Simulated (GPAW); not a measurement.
Crystal: InSb3.

```
CELL_PARAMETERS angstrom
0.00000 3.79455 3.79455
3.79455 0.00000 3.79455
3.79455 3.79455 0.00000
ATOMIC_POSITIONS crystal
Sb 0.50000 0.50000 0.50000
Sb 0.75000 0.75000 0.75000
Sb 0.25000 0.25000 0.25000
In 0.00000 0.00000 0.00000
```

The cell comes from a database or a generator and needn't be the stable form of this composition.

* Program: GPAW 26.7.0
* Task: relaxation of cell and atoms
* Functional: PBEsol
* Dispersion: D3(BJ)
* Potentials or basis: PAW data sets generated in the run's folder for this functional
* Cutoff: 600 eV
* Basis: pw
* k mesh: 5 × 5 × 5
* Occupations: fermi-dirac, width 0.05 eV
* Spin: no spin polarisation

At the start: pressure -6.2 GPa; volume 27.32 Å³/atom.

Task: How do energy, volume and symmetry change on relaxing?

Result: Over 5 steps the energy falls by 63.8 meV/atom and the volume is 24.45 Å³/atom (-10.5 %); space group Fm-3m (No. 225, to 0.05 Å).

The path:
```tsv
step	energy change (eV)	largest force (eV/Å)	pressure (GPa)	volume (Å³)
1	0.0000	0.0000	-6.15	109.27
2	-0.0462	0.0000	-5.74	108.05
3	-0.2296	0.0000	2.65	94.64
4	-0.2548	0.0000	-0.41	98.32
5	-0.2554	0.0000	-0.02	97.80
```

Final structure:
```
CELL_PARAMETERS angstrom
0.00000 3.65681 3.65681
3.65681 0.00000 3.65681
3.65681 3.65681 0.00000
ATOMIC_POSITIONS crystal
Sb 0.50000 0.50000 0.50000
Sb 0.75000 0.75000 0.75000
Sb 0.25000 0.25000 0.25000
In 0.00000 0.00000 0.00000
```

Caveat: the real-space grid changes only in steps as the cell moves; pairwise dispersion overbinds metals, which lowers pressure and volume.

Time and hardware: the PBEsol+D3(BJ) cell relaxation behind this (4 atoms in its input) took 2.2 min (wall time) on one thread of Arm Neoverse V2. The host was shared with other jobs, which can slow a run.
